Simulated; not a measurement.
# TaSeS: substituted relatives

The structure type of TaSeS is kept and its elements are changed: S → Cl, Ta → Hf. Wanted are volume, gap and formation energy of each.

Method: DFT PBE, scalar-relativistic, plane waves, PAW.

1 further run of the same task is left out (set aside as unsound or not needed).

## (1) The starting structure

Symmetry: P3m1, No. 156, trigonal system. The conventional cell has a = 3.437 Å, b = 3.437 Å, c = 6.778 Å, α = 90.00°, β = 90.00°, γ = 120.00°. Ta (site symmetry 3m) is surrounded by 3 S at 2.48 Å and 3 Se at 2.61 Å. Around Se (site symmetry 3m) lie 3 Ta at 2.61 Å. Around S (site symmetry 3m) lie 3 Ta at 2.48 Å.

Coordinates:

```
CELL_PARAMETERS angstrom
3.43725 0.00000 0.00000
-1.71863 2.97675 0.00000
0.00000 0.00000 6.77807
ATOMIC_POSITIONS crystal
Ta 0.00000 0.00000 0.01011
Se 0.66667 0.33333 0.75990
S 0.33333 0.66667 0.22999
```

It goes back to an entry of the Materials Project, which need not be the stable form.

This cell was relaxed beforehand with the same method: volume 23.12 Å³/atom, gap on the mesh none (metal).

## (2) Swap S → Cl, Ta → Hf

HfSeCl starts from the relaxed positions of TaSeS, with all lengths scaled by 1.003, a guess from tabulated radii.

## (3) Quick check of gap, pressure and forces (HfSeCl)

Contents of input.yaml:

```yaml
crystal:
  lattice:
    - [3.4489473951, 0.0, 0.0]
    - [-1.7244736976, 2.9868760605, 0.0]
    - [0.0, 0.0, 6.8011388119]
  atoms:
    - { symbol: Hf, position: [0.0, 0.0, 0.0101113702] }
    - { symbol: Se, position: [0.6666666667, 0.3333333333, 0.7598952828] }
    - { symbol: Cl, position: [0.3333333333, 0.6666666667, 0.229993347] }
basis:
  ecutwfc: 420
kpoints:
  mp_grid: { grid: [6, 6, 4] }
hamiltonian:
  xc: pbe
scf:
  occupations: { method: gaussian, width: 0.1 }
output:
  forces: true
  stress: true
  eigenvalues: true
```

Log, cut to the lines that bear on the results:

```text
Warning: RAYON_NUM_THREADS=1 ignored (pool sized by the plan → 1); use --threads N
[...]
Pseudopotentials: kind: paw
Pseudopotential: Hf, paw, valence charge 26, recommended cutoff 420 eV (normal), Hf.paw
Pseudopotential: Se, paw, valence charge 16, recommended cutoff 420 eV (normal), Se.paw
Pseudopotential: Cl, paw, valence charge 7, recommended cutoff 420 eV (normal), Cl.paw
Functional definition: PBE
[...]
Crystal: 3 atoms, lattice volume = 70.062 Å³
Basis set: ecut = 420 eV, 1355 PW (Γ), exchange–correlation on 48×48×96 points (8 copies of the dense FFT grid, shifted against one another)
Bands: 30, of which v1, the nominal top of the filled ones, is band 25 counted from 1 (24 counted from 0)
Symmetry: 6 space group operations
Space group: P3m1 (ITA 156), of the structure as read, at distance tolerance 4.1e-5 Å
k-points: 24 of 144 (time reversal used)
[...]
SCF iter   1: F=—  HF=-22273.585303 eV  |F-HF|=—  |Δ(HF+E_count)|=         —  Δρ=2.20e-3  dr2=4.97e-3  ethr=1.77e-3  ⟨swp⟩=5.9  Hψ=2740  notcnv=0
[...]
SCF iter   8: F=-22273.584632 eV  HF=-22273.584632 eV  |F-HF|=3.84e-8  |Δ(HF+E_count)|=   3.37e-8  Δρ=7.48e-6  dr2=6.93e-8  ethr=2.04e-10  ⟨swp⟩=9.1  Hψ=3220  notcnv=0
[...]
SCF converged after 8 iterations
Free energy (F): -22273.584632 eV
[...]
E sigma→0 (E₀):  -22273.575577 eV
Entropy (-TS):   -0.018109 eV (-6.036 meV/atom)
Fermi energy:    11.577177 eV
[...]
--- Forces (eV/Å), atoms counted from 1 ---
  atom   1  Hf    -0.00000000     0.00000000    -1.95699943
  atom   2  Se    -0.00000000    -0.00000000     0.01823187
  atom   3  Cl     0.00000000    -0.00000000     1.93872445
[...]
--- Stress (GPa, compression-positive) ---
        9.602648      -0.000000       0.000000
       -0.000000       9.602648      -0.000000
        0.000000      -0.000000       6.465230
  P = ⅓ Tr σ = 8.5568 GPa (85.568 kbar)
--- Band table (eV; the first three rows and the last of 24) ---
[...]
```

It took 5.2 s on 1 thread of an Arm CPU, shared host; peak memory 0.33 GiB.

The probe gives pressure 8.6 GPa, largest force 1.96 eV/Å, gap on this mesh none (metal). Stress or forces are large, so a loose relaxation on a coarse mesh comes first.

## (4) A loose first relaxation (HfSeCl)

input.yaml: that of step 3 with these lines changed.

```diff
@@ -21 +21,6 @@
   eigenvalues: true
+relax:
+  adjacent_minimum: "off"
+  f_tol: 0.05
+  max_steps: 60
+  cell: { stress_tol: 0.5 }
```

Log:

```text
Warning: RAYON_NUM_THREADS=1 ignored (pool sized by the plan → 1); use --threads N
Engine: dft, aarch64-unknown-linux-gnu
Pseudopotentials: kind: paw
Pseudopotential: Hf, paw, valence charge 26, recommended cutoff 420 eV (normal), Hf.paw
Pseudopotential: Se, paw, valence charge 16, recommended cutoff 420 eV (normal), Se.paw
Pseudopotential: Cl, paw, valence charge 7, recommended cutoff 420 eV (normal), Cl.paw
Functional definition: PBE
  parameter kappa = 0.804
  parameter beta = 0.06672455060314922
  exchange = pbe_x(kappa = kappa, mu = beta*pi^2/3)
  correlation = pbe_c(beta = beta)
Crystal: 3 atoms, lattice volume = 70.062 Å³
Basis set: ecut = 420 eV, 1355 PW (Γ), exchange–correlation on 48×48×96 points (8 copies of the dense FFT grid, shifted against one another)
Bands: 30, of which v1, the nominal top of the filled ones, is band 25 counted from 1 (24 counted from 0)
Symmetry: 6 space group operations
Space group: P3m1 (ITA 156), of the structure as read, at distance tolerance 4.1e-5 Å
k-points: 24 of 144 (time reversal used)
Non-local potential: Hf, projectors of the file, l = 0: 3, l = 1: 2, l = 2: 2, l = 3: 3
Non-local potential: Se, projectors of the file, l = 0: 2, l = 1: 2, l = 2: 3, l = 3: 1
Non-local potential: Cl, projectors of the file, l = 0: 2, l = 1: 2, l = 2: 2
PAW form: soft (Blöchl's): semilocal exchange-correlation on the pseudo side does not see the compensation charge
PAW one-centre angular grid: Hf, 590 points (default); XC on 64 Gauss nodes
PAW one-centre angular grid: Se, 590 points (default); XC on 64 Gauss nodes
PAW one-centre angular grid: Cl, 110 points (default); XC on 64 Gauss nodes
Initial density: superposition of atomic densities (neutral atoms: chi_scale 0, normalization atom), corrected by the library's trained network
Initial wavefunctions: pseudopotential atomic-orbital guess
Functional: x = pbe(κ = 0.804, μ = 0.2195149727645171), c = pbe(β = 0.06672455060314922)
SCF iter   1: F=—  HF=-22273.585302 eV  |F-HF|=—  |Δ(HF+E_count)|=         —  Δρ=2.20e-3  dr2=4.97e-3  ethr=1.77e-3  ⟨swp⟩=5.9  Hψ=2740  notcnv=0
preconditioner: auto → LDOS  [metal: Δε(μ)=0.019 eV  Ē_g=12.936 eV  σ=0.100 eV  W_gap=0.11  n_scr=22 (ndim 8)  ℏωp=24.7 eV  f_vac=0.185  D(μ)=3.65/eV (n_scr^D=36)  β→1.0]
SCF iter   2: F=—  HF=-22273.584810 eV  |F-HF|=—  |Δ(HF+E_count)|=   4.91e-4  Δρ=8.67e-4  dr2=1.44e-3  ethr=1.02e-5  ⟨swp⟩=2.0  Hψ=1306  notcnv=0  defer=3
SCF iter   3: F=—  HF=-22273.584872 eV  |F-HF|=—  |Δ(HF+E_count)|=   6.15e-5  Δρ=6.34e-4  dr2=4.13e-4  ethr=2.94e-6  ⟨swp⟩=2.0  Hψ=1263  notcnv=0  defer=3
SCF iter   4: F=—  HF=-22273.584671 eV  |F-HF|=—  |Δ(HF+E_count)|=   2.01e-4  Δρ=3.29e-4  dr2=7.87e-5  ethr=8.43e-7  ⟨swp⟩=2.0  Hψ=1287  notcnv=0  defer=3
SCF iter   5: F=—  HF=-22273.584637 eV  |F-HF|=—  |Δ(HF+E_count)|=   3.44e-5  Δρ=1.53e-4  dr2=3.52e-5  ethr=1.61e-7  ⟨swp⟩=2.0  Hψ=1127  notcnv=0  defer=3
SCF iter   6: F=—  HF=-22273.584631 eV  |F-HF|=—  |Δ(HF+E_count)|=   5.61e-6  Δρ=5.63e-5  dr2=2.74e-6  ethr=7.19e-8  ⟨swp⟩=3.0  Hψ=1278  notcnv=0  defer=3
SCF iter   7: F=—  HF=-22273.584632 eV  |F-HF|=—  |Δ(HF+E_count)|=   7.03e-7  Δρ=1.62e-5  dr2=3.19e-7  ethr=5.59e-9  ⟨swp⟩=2.0  Hψ=854  notcnv=0  defer=3
SCF iter   8: F=-22273.584632 eV  HF=-22273.584632 eV  |F-HF|=3.84e-8  |Δ(HF+E_count)|=   3.37e-8  Δρ=7.48e-6  dr2=6.93e-8  ethr=2.04e-10  ⟨swp⟩=9.1  Hψ=3220  notcnv=0
SCF 1 converged in 8 iterations: F = -22273.584632 eV  dr2 = 6.93e-8
relax step   1: F+E_penalty+E_count = -22273.58463163 eV  Δ(F+E_penalty+E_count) = +0.000e0 eV  max|allowed force component| = 1.957e0 eV/Å  Δτ_max = 0.0000 Å  P = +8.557 GPa  Ω = 70.062 Å³  (8 SCF iters, dr2 threshold 1.00e-7 eV, accepted)
Crystal: 3 atoms, lattice volume = 77.215 Å³
Basis set: ecut = 420 eV, 1499 PW (Γ), exchange–correlation on 48×48×96 points (8 copies of the dense FFT grid, shifted against one another)
Initial density: handed on by an earlier stage of this run
Initial wavefunctions: those handed on with the density
iter 1 solved again at ethr=1.68e-3 eV; its pass at ethr=3.10e-3 eV (dr2=8.25e-1 eV) is discarded
SCF iter   1: F=—  HF=-22274.077259 eV  |F-HF|=—  |Δ(HF+E_count)|=         —  Δρ=1.69e-2  dr2=8.25e-1  ethr=1.68e-3  ⟨swp⟩=1.0  Hψ=4212  notcnv=0
preconditioner: auto → LDOS  [metal: Δε(μ)=0.039 eV  Ē_g=12.584 eV  σ=0.100 eV  W_gap=0.22  n_scr=22 (ndim 8)  ℏωp=23.5 eV  f_vac=0.201  D(μ)=3.16/eV (n_scr^D=22)  β→1.0]
SCF iter   2: F=—  HF=-22273.922477 eV  |F-HF|=—  |Δ(HF+E_count)|=   1.55e-1  Δρ=1.09e-2  dr2=1.02e-1  ethr=1.68e-3  ⟨swp⟩=3.0  Hψ=1182  notcnv=0
SCF iter   3: F=—  HF=-22273.909277 eV  |F-HF|=—  |Δ(HF+E_count)|=   1.32e-2  Δρ=6.23e-3  dr2=5.85e-2  ethr=2.09e-4  ⟨swp⟩=3.0  Hψ=1507  notcnv=0  defer=13
SCF iter   4: F=—  HF=-22273.898544 eV  |F-HF|=—  |Δ(HF+E_count)|=   1.07e-2  Δρ=2.01e-3  dr2=5.56e-3  ethr=1.19e-4  ⟨swp⟩=2.0  Hψ=1278  notcnv=0  defer=17
SCF iter   5: F=—  HF=-22273.897794 eV  |F-HF|=—  |Δ(HF+E_count)|=   7.50e-4  Δρ=8.49e-4  dr2=5.28e-4  ethr=1.13e-5  ⟨swp⟩=2.0  Hψ=1297  notcnv=0  defer=17
SCF iter   6: F=—  HF=-22273.897555 eV  |F-HF|=—  |Δ(HF+E_count)|=   2.39e-4  Δρ=3.00e-4  dr2=1.42e-4  ethr=1.08e-6  ⟨swp⟩=2.0  Hψ=1269  notcnv=0  defer=17
SCF iter   7: F=—  HF=-22273.897582 eV  |F-HF|=—  |Δ(HF+E_count)|=   2.63e-5  Δρ=1.19e-4  dr2=4.58e-5  ethr=2.89e-7  ⟨swp⟩=2.0  Hψ=1051  notcnv=0  defer=16
SCF iter   8: F=—  HF=-22273.897575 eV  |F-HF|=—  |Δ(HF+E_count)|=   6.92e-6  Δρ=5.26e-5  dr2=6.87e-6  ethr=9.35e-8  ⟨swp⟩=2.9  Hψ=1228  notcnv=0  defer=16
SCF iter   9: F=—  HF=-22273.897573 eV  |F-HF|=—  |Δ(HF+E_count)|=   1.40e-6  Δρ=2.15e-5  dr2=7.89e-7  ethr=1.40e-8  ⟨swp⟩=2.0  Hψ=1262  notcnv=0  defer=16
SCF iter  10: F=-22273.897573 eV  HF=-22273.897573 eV  |F-HF|=5.14e-9  |Δ(HF+E_count)|=   1.53e-8  Δρ=6.46e-6  dr2=4.04e-8  ethr=6.12e-10  ⟨swp⟩=9.2  Hψ=3755  notcnv=0
SCF 2 converged in 10 iterations: F = -22273.897573 eV  dr2 = 4.04e-8
relax step   2: F+E_penalty+E_count = -22273.89757333 eV  Δ(F+E_penalty+E_count) = -3.129e-1 eV  max|allowed force component| = 1.476e-1 eV/Å  Δτ_max = 0.0769 Å  P = -0.176 GPa  Ω = 77.215 Å³  energy of the carried Pulay correction = -9.373e-4 eV  (10 SCF iters, dr2 threshold 3.00e-7 eV, accepted)
Crystal: 3 atoms, lattice volume = 76.941 Å³
iter 1 solved again at ethr=4.35e-6 eV; its pass at ethr=3.10e-3 eV (dr2=2.13e-3 eV) is discarded
SCF iter   1: F=—  HF=-22273.899299 eV  |F-HF|=—  |Δ(HF+E_count)|=         —  Δρ=1.22e-3  dr2=2.06e-3  ethr=4.35e-6  ⟨swp⟩=2.1  Hψ=3364  notcnv=0
preconditioner: auto → LDOS  [metal: Δε(μ)=0.036 eV  Ē_g=12.596 eV  σ=0.100 eV  W_gap=0.19  n_scr=22 (ndim 8)  ℏωp=23.6 eV  f_vac=0.195  D(μ)=3.64/eV (n_scr^D=36)  β→1.0]
SCF iter   2: F=—  HF=-22273.898939 eV  |F-HF|=—  |Δ(HF+E_count)|=   3.60e-4  Δρ=9.10e-4  dr2=6.41e-4  ethr=4.19e-6  ⟨swp⟩=2.0  Hψ=1229  notcnv=0
SCF iter   3: F=—  HF=-22273.898746 eV  |F-HF|=—  |Δ(HF+E_count)|=   1.93e-4  Δρ=2.23e-4  dr2=9.87e-5  ethr=1.31e-6  ⟨swp⟩=2.0  Hψ=1167  notcnv=0
SCF iter   4: F=—  HF=-22273.898740 eV  |F-HF|=—  |Δ(HF+E_count)|=   5.50e-6  Δρ=1.01e-4  dr2=2.36e-5  ethr=2.01e-7  ⟨swp⟩=2.0  Hψ=789  notcnv=0
SCF iter   5: F=—  HF=-22273.898736 eV  |F-HF|=—  |Δ(HF+E_count)|=   3.68e-6  Δρ=3.41e-5  dr2=1.85e-6  ethr=4.82e-8  ⟨swp⟩=2.0  Hψ=1201  notcnv=0
SCF iter   6: F=-22273.898736 eV  HF=-22273.898736 eV  |F-HF|=8.15e-8  |Δ(HF+E_count)|=   7.43e-7  Δρ=1.41e-5  dr2=1.64e-7  ethr=6.12e-10  ⟨swp⟩=5.1  Hψ=3883  notcnv=0
SCF 3 converged in 6 iterations: F = -22273.898736 eV  dr2 = 1.64e-7
relax step   3: F+E_penalty+E_count = -22273.89873556 eV  Δ(F+E_penalty+E_count) = -1.162e-3 eV  max|allowed force component| = 5.461e-2 eV/Å  Δτ_max = 0.0086 Å  P = +0.190 GPa  Ω = 76.941 Å³  energy of the carried Pulay correction = -9.031e-4 eV  (6 SCF iters, dr2 threshold 3.00e-7 eV, accepted)
Crystal: 3 atoms, lattice volume = 77.225 Å³
iter 1 solved again at ethr=1.90e-6 eV; its pass at ethr=3.10e-3 eV (dr2=9.33e-4 eV) is discarded
SCF iter   1: F=—  HF=-22273.899196 eV  |F-HF|=—  |Δ(HF+E_count)|=         —  Δρ=5.58e-4  dr2=9.29e-4  ethr=1.90e-6  ⟨swp⟩=2.0  Hψ=3284  notcnv=0
preconditioner: auto → LDOS  [metal: Δε(μ)=0.035 eV  Ē_g=12.583 eV  σ=0.100 eV  W_gap=0.19  n_scr=22 (ndim 8)  ℏωp=23.5 eV  f_vac=0.197  D(μ)=3.64/eV (n_scr^D=36)  β→1.0]
SCF iter   2: F=—  HF=-22273.899022 eV  |F-HF|=—  |Δ(HF+E_count)|=   1.74e-4  Δρ=4.16e-4  dr2=1.56e-4  ethr=1.90e-6  ⟨swp⟩=2.0  Hψ=935  notcnv=0
SCF iter   3: F=—  HF=-22273.899000 eV  |F-HF|=—  |Δ(HF+E_count)|=   2.20e-5  Δρ=1.57e-4  dr2=5.91e-5  ethr=3.19e-7  ⟨swp⟩=2.0  Hψ=1035  notcnv=0
SCF iter   4: F=—  HF=-22273.898992 eV  |F-HF|=—  |Δ(HF+E_count)|=   8.33e-6  Δρ=8.22e-5  dr2=1.83e-5  ethr=1.21e-7  ⟨swp⟩=2.0  Hψ=773  notcnv=0
SCF iter   5: F=—  HF=-22273.898988 eV  |F-HF|=—  |Δ(HF+E_count)|=   3.50e-6  Δρ=2.28e-5  dr2=9.70e-7  ethr=3.73e-8  ⟨swp⟩=2.0  Hψ=846  notcnv=0
SCF iter   6: F=-22273.898988 eV  HF=-22273.898988 eV  |F-HF|=6.44e-8  |Δ(HF+E_count)|=   1.21e-7  Δρ=7.90e-6  dr2=4.52e-8  ethr=3.80e-10  ⟨swp⟩=7.0  Hψ=3853  notcnv=0
SCF 4 converged in 6 iterations: F = -22273.898988 eV  dr2 = 4.52e-8
relax step   4: F+E_penalty+E_count = -22273.89898797 eV  Δ(F+E_penalty+E_count) = -2.524e-4 eV  max|allowed force component| = 7.753e-3 eV/Å  Δτ_max = 0.0041 Å  P = +0.042 GPa  Ω = 77.225 Å³  energy of the carried Pulay correction = -9.386e-4 eV  (6 SCF iters, dr2 threshold 1.86e-7 eV, accepted)
Basis set: ecut = 420 eV, 1499 PW (Γ), exchange–correlation on 50×50×96 points (8 copies of the dense FFT grid, shifted against one another)
Initial wavefunctions: pseudopotential atomic-orbital guess (no wavefunctions were taken with the density)
iter 1 solved again at ethr=1.14e-7 eV; its pass at ethr=3.10e-3 eV (dr2=5.58e-5 eV) is discarded
SCF iter   1: F=—  HF=-22273.892695 eV  |F-HF|=—  |Δ(HF+E_count)|=         —  Δρ=6.64e-4  dr2=1.00e-5  ethr=1.14e-7  ⟨swp⟩=3.8  Hψ=4779  notcnv=0
preconditioner: auto → LDOS  [metal: Δε(μ)=0.035 eV  Ē_g=12.586 eV  σ=0.100 eV  W_gap=0.19  n_scr=22 (ndim 8)  ℏωp=23.5 eV  f_vac=0.196  D(μ)=3.67/eV (n_scr^D=36)  β→1.0]
SCF iter   2: F=—  HF=-22273.899954 eV  |F-HF|=—  |Δ(HF+E_count)|=   7.26e-3  Δρ=6.20e-5  dr2=2.81e-6  ethr=2.04e-8  ⟨swp⟩=3.0  Hψ=1379  notcnv=0
SCF iter   3: F=—  HF=-22273.899906 eV  |F-HF|=—  |Δ(HF+E_count)|=   4.85e-5  Δρ=5.70e-5  dr2=5.24e-7  ethr=5.74e-9  ⟨swp⟩=2.6  Hψ=1348  notcnv=0
SCF iter   4: F=—  HF=-22273.899950 eV  |F-HF|=—  |Δ(HF+E_count)|=   4.46e-5  Δρ=1.48e-5  dr2=3.78e-8  ethr=1.07e-9  ⟨swp⟩=2.0  Hψ=1311  notcnv=0
SCF iter   5: F=—  HF=-22273.899954 eV  |F-HF|=—  |Δ(HF+E_count)|=   3.35e-6  Δρ=2.84e-6  dr2=7.32e-9  ethr=7.71e-11  ⟨swp⟩=2.0  Hψ=1170  notcnv=0
SCF iter   6: F=-22273.899954 eV  HF=-22273.899954 eV  |F-HF|=7.13e-10  |Δ(HF+E_count)|=   6.89e-8  Δρ=6.21e-7  dr2=5.04e-10  ethr=6.12e-12  ⟨swp⟩=5.0  Hψ=2623  notcnv=0
SCF 5 converged in 6 iterations: F = -22273.899954 eV  dr2 = 5.04e-10
relax step   5: F+E_penalty+E_count = -22273.89995385 eV  Δ(F+E_penalty+E_count) = -9.659e-4 eV  max|allowed force component| = 6.811e-3 eV/Å  Δτ_max = 0.0000 Å  P = +0.043 GPa  Ω = 77.225 Å³  stress off target by 9.78e-2 GPa  SCF on the basis re-selected at this cell (its energy is not comparable with the rows above)  (6 SCF iters)
basis re-selected at this cell: Δ(F+E_penalty+E_count) = -9.659e-4 eV, ΔP = +0.001 GPa vs the last step (what re-selecting the basis moved, of the pressure what is left beyond the Pulay correction that the steps carried, after the strain that the cell walked since its last selection, with what the two solves' SCF thresholds leave and, on support functions, any second-order correction that the steps lacked; it is no measure of the basis error at this ecutwfc). The dense FFT grid was sized anew with the basis: this SCF ran on 25×25×48 points, the steps before it on 24×24×48, so part of this shift can come from that change (see relax.cell in the input reference). This SCF's stress stands 9.78e-2 GPa from its target on what of the cell is left free (relax.cell.stress_tol is 5.00e-1 GPa) and its largest allowed force component is 6.81e-3 eV/Å (relax.f_tol is 5.00e-2 eV/Å): within both
SCF converged after 6 iterations
Free energy (F): -22273.899954 eV
Harris-Foulkes:  -22273.899954 eV  (|F-HF|=7.13e-10)
Internal energy: -22273.881613 eV  (E = F + TS)
E sigma→0 (E₀):  -22273.890784 eV
Entropy (-TS):   -0.018340 eV (-6.113 meV/atom)
Fermi energy:    10.292556 eV
--- Per-component energies (eV) ---
  E_band       = -601.860196
  E_kinetic    = 702.309892
  E_local      = -11699.355428  (includes V_loc(G=0)·N_el)
  E_nonlocal   = -1812.134726
  E_hartree    = 5522.166312
  E_xc         = -510.967936
  E_vxc        = -486.018971  (∫ρ·V_xc dr)
  E_paw        = -9496.487473  (= ΣΔE_a)
  E_vpaw       = 1649.005454  (= ΣTr[D̂ρ^β])
  E_aug_tail   = -0.000499  (compensation charges beyond the density's cutoff)
  E_ewald      = -4979.411756
  E_smearing   = -0.018340  (= −TS)
  E_closure    = 0.000000  (closes the sum)
  Σ components = -22273.899954   (vs F -22273.899954, Δ=0.00e0)
--- Forces (eV/Å), atoms counted from 1 ---
  atom   1  Hf     0.00000000     0.00000000     0.00679388
  atom   2  Se    -0.00000000     0.00000000    -0.00104881
  atom   3  Cl    -0.00000000     0.00000000    -0.00579633
  max |Σ_I F_I| component: 5.13e-5 eV/Å
--- Stress (GPa, compression-positive) ---
        0.015401       0.000000       0.000000
        0.000000       0.015401       0.000000
        0.000000       0.000000       0.097809
  P = ⅓ Tr σ = 0.0429 GPa (0.429 kbar)
--- Band table (eV; the first three rows and the last of 24) ---
  k-point 0: bands = ["-53.0245", "-37.6508", "-37.6508", "-37.6476", "-37.6358", "-37.6358", "-21.7166", "-21.6291", "-21.6291", "-7.7047", "-3.7465", "-2.9893", "-2.9893", "-2.9838", "-2.9680", "-2.9680", "-2.9664", "-2.9325", "3.0206", "4.8780", "4.8780", "6.7615", "8.2459", "8.2459", "10.6079", "10.8710", "10.8710", "12.0866", "13.5100", "13.5100"]
  k-point 1: bands = ["-53.0245", "-37.6508", "-37.6508", "-37.6476", "-37.6358", "-37.6358", "-21.7166", "-21.6291", "-21.6291", "-7.7010", "-3.7618", "-2.9893", "-2.9893", "-2.9839", "-2.9680", "-2.9680", "-2.9664", "-2.9367", "3.1940", "4.8803", "4.8803", "6.3563", "8.2334", "8.2334", "10.7300", "10.8654", "10.8654", "12.5980", "13.5660", "13.5660"]
  k-point 2: bands = ["-53.0245", "-37.6508", "-37.6508", "-37.6476", "-37.6358", "-37.6358", "-21.7167", "-21.6291", "-21.6291", "-7.6972", "-3.7772", "-2.9893", "-2.9893", "-2.9840", "-2.9680", "-2.9680", "-2.9664", "-2.9406", "3.4010", "4.8827", "4.8827", "5.9557", "8.2210", "8.2210", "10.7967", "10.8598", "10.8598", "13.2883", "13.6234", "13.6234"]
  k-point 23: bands = ["-53.0167", "-37.6511", "-37.6507", "-37.6468", "-37.6351", "-37.6351", "-21.7687", "-21.7656", "-21.6659", "-7.2433", "-3.1205", "-2.9926", "-2.9790", "-2.9756", "-2.9748", "-2.9680", "-2.9679", "-2.6217", "3.4397", "3.5217", "4.1736", "5.5862", "6.1585", "6.8557", "11.2383", "11.5792", "11.8320", "14.0603", "14.6553", "15.3591"]
--- Relaxed structure (4 steps of the walk, 4 accepted, 1 SCFs on fresh bases) ---
  F+E_penalty+E_count = -22273.89995385 eV   max|allowed force component| = 6.811e-3 eV/Å   (the final SCF, on the basis selected at the relaxed cell)
  cell:  # Å, volume = 77.2249 Å³
    - [3.608765580292741, 3.020511126771969e-11, 3.3889186977346207e-18]
    - [-1.804382790172529, 3.1252826688213022, -6.777837395469346e-18]
    - [6.682765448528186e-18, -1.1574889291693144e-17, 6.847143944013158]
  atoms:
    - { symbol: Hf, position: [-3.6508839323003864e-33, 8.99836052160937e-19, -0.002219091700968327] }
    - { symbol: Se, position: [0.6666666666666666, 0.3333333333333333, 0.7631597581873281] }
    - { symbol: Cl, position: [0.33333333333333326, 0.6666666666666666, 0.23905933351364023] }
```

Run time: 32 s. Hardware: 1 thread of an Arm CPU, shared host; peak memory 0.36 GiB.

Relaxation path:

```
step  energy from step 1 (eV/cell)  largest force component (eV/Å)  pressure (GPa)  volume (Å³)
   1                        0.0000                          1.9570            8.56        70.06
   2                       -0.3129                          0.1476           -0.18        77.21
   3                       -0.3141                          0.0546            0.19        76.94
   4                       -0.3144                          0.0078            0.04        77.22
   5                       -0.3153                          0.0068            0.04        77.22
```

Step 1 is the start. Step 5 repeats the geometry before it on a plane-wave basis chosen anew for that cell, so its energy need not be comparable with the rows above.

|  | before | after | change |
| --- | --- | --- | --- |
| a (Å) | 3.449 | 3.609 | +4.6 % |
| b (Å) | 3.449 | 3.609 | +4.6 % |
| c (Å) | 6.801 | 6.847 | +0.7 % |
| volume (Å³/atom) | 23.35 | 25.74 | +10.2 % |
| shortest distance (Å) | 2.490 | 2.631 | +5.6 % |
| space group (0.01 Å) | P3m1 | P3m1 | same |

The end holds layers, chains or molecules that no bond joins, and this functional has no dispersion term, so the space between them comes out too large.

The run keeps the 6 symmetry operations of the start, so it could not have lowered the symmetry.

(Continued in part 2 of 2.)
